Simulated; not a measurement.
# C₂H₂BrF₃: single points with varied inputs

How do the results and run time of C₂H₂BrF₃ respond when the settings are drawn wide?

Computed with an electronic-structure code, Gaussian basis. Level: the settings change from run to run.

### Step 1. The relaxed structure

The geometry comes from an earlier relaxation with PBE0-D4 in a triple-zeta def2 set; it is a stationary point, not always the lowest conformer.

SMILES `FC(F)(F)CBr`, 8 atoms, charge 0, spin multiplicity 1.

Atoms are counted from 1 here; the program's logs count them from 0.

Bond lengths: F1–C2 1.332 Å, C2–F3 1.332 Å, C2–F4 1.342 Å, C2–C5 1.510 Å, C5–Br6 1.922 Å, C5–H7 1.087 Å, C5–H8 1.087 Å. Angles: F1–C2–F3 108.0°, F1–C2–F4 107.6°, F1–C2–C5 112.4°, F3–C2–F4 107.6°, F3–C2–C5 112.4°, F4–C2–C5 108.5°, C2–C5–Br6 112.3°, C2–C5–H7 108.9°, C2–C5–H8 108.9°, Br6–C5–H7 108.2°, Br6–C5–H8 108.2°, H7–C5–H8 110.4°.

### Step 2. r2SCAN0/def2-TZVP

Options: charge -1, multiplicity 2, restricted open-shell orbitals, atoms shaken by 0.15 Å, density fitting with cc-pVTZ-jkfit, relativity set to none.

in.yaml reads:

```yaml
crystal:
  periodic: [false, false, false]
  atoms:
    - {symbol: F, position_ang: [-0.756072, -1.082356, 0.997824]}
    - {symbol: C, position_ang: [0.164903, -0.703823, 0.614526]}
    - {symbol: F, position_ang: [1.265803, -0.711892, 1.057219]}
    - {symbol: F, position_ang: [0.473604, -1.858235, -0.709740]}
    - {symbol: C, position_ang: [-0.483227, 0.362350, -0.481087]}
    - {symbol: Br, position_ang: [-0.327894, 2.024389, 0.864912]}
    - {symbol: H, position_ang: [-1.021497, 0.387399, -1.099950]}
    - {symbol: H, position_ang: [0.539189, 0.922413, -1.230968]}
basis:
  gaussian: {orbitals: def2-TZVP, fitting: {mean_field: cc-pVTZ-jkfit}}
total_charge: -1
magnetization: {spin_polarized: false, initial_magnetization: 1}
hamiltonian: {xc: {name: r2SCAN0}, pseudopotentials: {relativity: none}}
```

Run with:

```sh
$ dft run in.yaml --threads 4 --pin off --events-out ev --progress --plain --max-ram 10444MiB
```

What it wrote:

```text
Functional definition: r2SCAN0
  name "r2SCAN0"
  cite "Bursch, Neugebauer, Ehlert & Grimme, J. Chem. Phys. 156, 134105 (2022) doi:10.1063/5.0086040"
  cite "Furness, Kaplan, Ning, Perdew & Sun, J. Phys. Chem. Lett. 11, 8208 (2020) doi:10.1021/acs.jpclett.0c02405"
  cite "Furness, Kaplan, Ning, Perdew & Sun, J. Phys. Chem. Lett. 11, 9248 (2020) doi:10.1021/acs.jpclett.0c03077"
  parent r2scan
  parameter a = 0.25
  parameter k0 = 0.174
  parameter k1 = 0.065
  parameter a1 = 4.9479
  exchange = (1 - a)*r2scan_x(k0 = k0, k1 = k1, a1 = a1) + a*exact_x
  correlation = r2scan_c
662 factors; integrals over basis functions are off by at most 8.4e-1 eV
mean field evaluation 1: about -80285.5050 eV, gradient 5.4e1 eV
mean field evaluation 2: about -80285.5075 eV, gradient 5.4e1 eV
mean field evaluation 4: about -80292.2059 eV, gradient 1.2e1 eV
mean field evaluation 8: about -80292.5599 eV, gradient 3.5e-1 eV
mean field evaluation 16: about -80292.5582 eV, gradient 6.2e-4 eV
mean field evaluation 32: about -80291.0275 eV, gradient 7.7e0 eV
mean field -80292.55820263 eV, -2950.6970896960 hartree, gradient 5.2e-5 eV, S^2 0.750000; 1 other end points of the search recorded, 0 dependent functions left out
reference -80292.55821023 eV, -2950.6970899751 hartree; 39, 38 occupied and 176, 177 virtual orbitals, 662 factors
Total energy: -80292.55821023 eV, -2950.6970899751 hartree
```

It took 12 s on 4 threads of Intel Xeon at 2.70GHz, shared host; peak memory 0.83 GiB.

### Step 3. RPA/aug-cc-pVTZ

in.yaml reads:

```yaml
crystal:
  periodic: [false, false, false]
  atoms:
    - {symbol: F, position_ang: [-0.605161, -1.093759, 1.199251]}
    - {symbol: C, position_ang: [0.265514, -0.656683, 0.290994]}
    - {symbol: F, position_ang: [1.425961, -0.434133, 0.905724]}
    - {symbol: F, position_ang: [0.459252, -1.647092, -0.594060]}
    - {symbol: C, position_ang: [-0.236406, 0.558890, -0.450681]}
    - {symbol: Br, position_ang: [-0.551837, 2.050511, 0.720001]}
    - {symbol: H, position_ang: [-1.173556, 0.309337, -0.942138]}
    - {symbol: H, position_ang: [0.508435, 0.855629, -1.184994]}
basis:
  gaussian: {orbitals: aug-cc-pVTZ}
hamiltonian: {xc: {name: HF}}
correlation: {method: rpa}
```

Same command.

What it wrote:

```text
Functional definition: HF
  name "HF"
  cite "Fock, Z. Phys. 61, 126 (1930) doi:10.1007/BF01340294"
  parent pbe
  exchange = exact_x
  correlation = 0
2050 factors; integrals over basis functions are off by at most 9.0e-4 eV
mean field evaluation 1: about -80211.4894 eV, gradient 4.2e1 eV
mean field evaluation 2: about -80211.6480 eV, gradient 4.2e1 eV
mean field evaluation 4: about -80214.8417 eV, gradient 3.7e0 eV
mean field evaluation 8: about -80214.8912 eV, gradient 2.6e-1 eV
mean field -80214.89145610 eV, -2947.8428894053 hartree, gradient 3.1e-6 eV, S^2 0.000000; 0 other end points of the search recorded, 0 dependent functions left out
14 core orbitals not correlated: weight in the atoms' cores, before any rotation towards them, 1.000 or more for the frozen orbitals, at most 0.000 for the correlated occupied ones
reference -80214.89145610 eV, -2947.8428894053 hartree; 24, 24 occupied and 297, 297 virtual orbitals, 2050 factors
Total energy: -80256.80304791 eV, -2949.3831119956 hartree
```

It took 19 s on 4 threads of Intel Xeon at 2.70GHz, shared host; peak memory 1.5 GiB.

### Step 4. BLYP/def2-mTZVP

This run has atoms shaken by 0.08 Å, D3(BJ) dispersion.

in.yaml reads:

```yaml
crystal:
  periodic: [false, false, false]
  atoms:
    - {symbol: F, position_ang: [-0.672763, -1.046942, 1.260548]}
    - {symbol: C, position_ang: [0.304523, -0.509567, 0.336799]}
    - {symbol: F, position_ang: [1.591515, -0.457664, 0.937251]}
    - {symbol: F, position_ang: [0.420894, -1.592553, -0.539908]}
    - {symbol: C, position_ang: [-0.251644, 0.587794, -0.565219]}
    - {symbol: Br, position_ang: [-0.629652, 1.883833, 0.729924]}
    - {symbol: H, position_ang: [-1.250622, 0.401017, -0.855558]}
    - {symbol: H, position_ang: [0.440464, 0.880637, -1.243980]}
basis:
  gaussian: {orbitals: def2-mTZVP}
hamiltonian: {xc: {name: BLYP}, dispersion: d3bj}
output: {forces: true}
```

Launched as before.

What it wrote:

```text
Functional definition: BLYP
  name "BLYP"
  cite "Becke, Phys. Rev. A 38, 3098 (1988) doi:10.1103/PhysRevA.38.3098"
  cite "Lee, Yang & Parr, Phys. Rev. B 37, 785 (1988) doi:10.1103/PhysRevB.37.785"
  parameter beta = 0.0042
  parameter a = 0.04918
  parameter b = 0.132
  parameter c = 0.2533
  parameter d = 0.349
  exchange = b88_x(beta = beta)
  correlation = lyp_c(a = a, b = b, c = c, d = d)
1251 factors; their error is unknown
mean field evaluation 1: about -80298.1577 eV, gradient 6.7e1 eV
mean field evaluation 2: about -80283.9901 eV, gradient 1.1e2 eV
mean field evaluation 4: about -80305.8009 eV, gradient 9.4e0 eV
mean field evaluation 8: about -80305.9534 eV, gradient 2.7e-1 eV
mean field evaluation 16: about -80305.8972 eV, gradient 7.8e-4 eV
mean field -80305.89724273 eV, -2951.1872903782 hartree, gradient 6.3e-5 eV, S^2 0.000000; 0 other end points of the search recorded, 0 dependent functions left out
the calculation of the forces begins
reference -80305.89752582 eV, -2951.1873007815 hartree; 38, 38 occupied and 99, 99 virtual orbitals, 1251 factors
Total energy: -80306.24739222 eV, -2951.2001581344 hartree
Atom 0 at    -0.672763    -1.046942     1.260548 Å, force     1.639982     1.560393    -0.621625 eV/Å
Atom 1 at     0.304523    -0.509567     0.336799 Å, force    -0.232140    -4.227794    -0.628201 eV/Å
Atom 2 at     1.591515    -0.457664     0.937251 Å, force    -2.318816     0.956265    -0.546524 eV/Å
Atom 3 at     0.420894    -1.592553    -0.539908 Å, force     0.439755    -0.160900    -0.202390 eV/Å
Atom 4 at    -0.251644     0.587794    -0.565219 Å, force    -0.520322    -1.198930     3.786275 eV/Å
Atom 5 at    -0.629652     1.883833     0.729924 Å, force    -0.384637     3.343913     1.751439 eV/Å
Atom 6 at    -1.250622     0.401017    -0.855558 Å, force    -0.549859    -1.191248    -1.187781 eV/Å
Atom 7 at     0.440464     0.880637    -1.243980 Å, force     1.926037     0.918300    -2.351193 eV/Å
Dipole moment:    -0.103375     0.273562    -0.416534 e Å
```

It took 1.9 s on 4 threads of Intel Xeon at 2.70GHz, shared host.

Largest force 4.281 eV/Å, dipole 2.44 D.

### Step 5. PBE/def2-TZVPP

in.yaml reads:

```yaml
crystal:
  periodic: [false, false, false]
  atoms:
    - {symbol: F, position_ang: [-0.605161, -1.093759, 1.199251]}
    - {symbol: C, position_ang: [0.265514, -0.656683, 0.290994]}
    - {symbol: F, position_ang: [1.425961, -0.434133, 0.905724]}
    - {symbol: F, position_ang: [0.459252, -1.647092, -0.594060]}
    - {symbol: C, position_ang: [-0.236406, 0.558890, -0.450681]}
    - {symbol: Br, position_ang: [-0.551837, 2.050511, 0.720001]}
    - {symbol: H, position_ang: [-1.173556, 0.309337, -0.942138]}
    - {symbol: H, position_ang: [0.508435, 0.855629, -1.184994]}
basis:
  gaussian: {orbitals: def2-TZVPP}
hamiltonian: {xc: {name: PBE}}
```

Same command.

What it wrote:

```text
Functional definition: PBE
  name "PBE"
  cite "Perdew, Burke & Ernzerhof, Phys. Rev. Lett. 77, 3865 (1996) doi:10.1103/PhysRevLett.77.3865"
  parent pbe
  parameter kappa = 0.804
  parameter beta = 0.06672455060314922
  exchange = pbe_x(kappa = kappa, mu = beta*pi^2/3)
  correlation = pbe_c(beta = beta)
1322 factors; their error is unknown
mean field evaluation 1: about -80280.8658 eV, gradient 6.1e1 eV
mean field evaluation 2: about -80270.1088 eV, gradient 8.8e1 eV
mean field evaluation 4: about -80287.5766 eV, gradient 5.1e0 eV
mean field evaluation 8: about -80287.6195 eV, gradient 2.7e-1 eV
mean field evaluation 16: about -80287.5741 eV, gradient 7.0e-4 eV
mean field -80287.57408299 eV, -2950.5139266777 hartree, gradient 4.4e-5 eV, S^2 0.000000; 0 other end points of the search recorded, 0 dependent functions left out
reference -80287.57411178 eV, -2950.5139277357 hartree; 38, 38 occupied and 193, 193 virtual orbitals, 1322 factors
Total energy: -80287.57411178 eV, -2950.5139277357 hartree
```

Wall time 2.6 s (4 threads of Intel Xeon at 2.70GHz, shared host).

### Step 6. B3LYP5/def2-TZVPD

Options: charge +1, multiplicity 2, high accuracy.

in.yaml: that of step 5 with these lines changed.

```diff
@@ -12,3 +12,7 @@
 basis:
-  gaussian: {orbitals: def2-TZVPP}
-hamiltonian: {xc: {name: PBE}}
+  gaussian: {orbitals: def2-TZVPD}
+total_charge: 1
+magnetization: {spin_polarized: true, initial_magnetization: 1}
+hamiltonian: {xc: {name: B3LYP5}}
+accuracy: high
+output: {forces: true}
```

The command is unchanged.

What it wrote:

```text
Functional definition: B3LYP5
  name "B3LYP5"
  cite "Stephens, Devlin, Chabalowski & Frisch, J. Phys. Chem. 98, 11623 (1994) doi:10.1021/j100096a001"
  cite "Becke, Phys. Rev. A 38, 3098 (1988) doi:10.1103/PhysRevA.38.3098"
  cite "Lee, Yang & Parr, Phys. Rev. B 37, 785 (1988) doi:10.1103/PhysRevB.37.785"
  cite "Vosko, Wilk & Nusair, Can. J. Phys. 58, 1200 (1980) doi:10.1139/p80-159"
  parameter a0 = 0.2
  parameter ax = 0.72
  parameter ac = 0.81
  exchange = (1 - a0 - ax)*slater_x + ax*b88_x + a0*exact_x
  correlation = (1 - ac)*vwn5_c + ac*lyp_c
4259 factors; integrals over basis functions are off by at most 4.9e-9 eV
mean field evaluation 1: about -80276.2998 eV, gradient 6.2e1 eV
mean field evaluation 2: about -80244.9400 eV, gradient 1.1e2 eV
mean field evaluation 4: about -80289.6686 eV, gradient 7.3e0 eV
mean field evaluation 8: about -80290.0914 eV, gradient 8.1e-1 eV
mean field evaluation 16: about -80290.0933 eV, gradient 4.9e-4 eV
mean field evaluation 32: about -80290.0015 eV, gradient 3.7e0 eV
mean field -80290.09330769 eV, -2950.6065064777 hartree, gradient 9.8e-8 eV, S^2 0.752748; 3 other end points of the search recorded, 0 dependent functions left out
the calculation of the forces begins
reference -80290.09335100 eV, -2950.6065080694 hartree; 38, 37 occupied and 231, 232 virtual orbitals, 4259 factors
Total energy: -80290.09335100 eV, -2950.6065080694 hartree
Atom 0 at    -0.605161    -1.093759     1.199251 Å, force    -0.340712     0.306888     0.100684 eV/Å
Atom 1 at     0.265514    -0.656683     0.290994 Å, force     0.609061    -1.620668     0.570012 eV/Å
Atom 2 at     1.425961    -0.434133     0.905724 Å, force     0.112962     0.454109     0.035096 eV/Å
Atom 3 at     0.459252    -1.647092    -0.594060 Å, force    -0.192154     0.503741    -0.197680 eV/Å
Atom 4 at    -0.236406     0.558890    -0.450681 Å, force     0.193354    -0.590321     0.014033 eV/Å
Atom 5 at    -0.551837     2.050511     0.720001 Å, force    -0.052607     0.180473     0.041140 eV/Å
Atom 6 at    -1.173556     0.309337    -0.942138 Å, force    -0.383845     0.311778    -0.250018 eV/Å
Atom 7 at     0.508435     0.855629    -1.184994 Å, force     0.053943     0.453999    -0.313266 eV/Å
Dipole moment:    -0.380961     0.994406    -0.401465 e Å
```

It took 2.2 min on 4 threads of Intel Xeon at 2.70GHz, shared host; peak memory 2.8 GiB.

Largest force 1.823 eV/Å, ⟨S²⟩ 0.753.

[end of part 1 of 2]
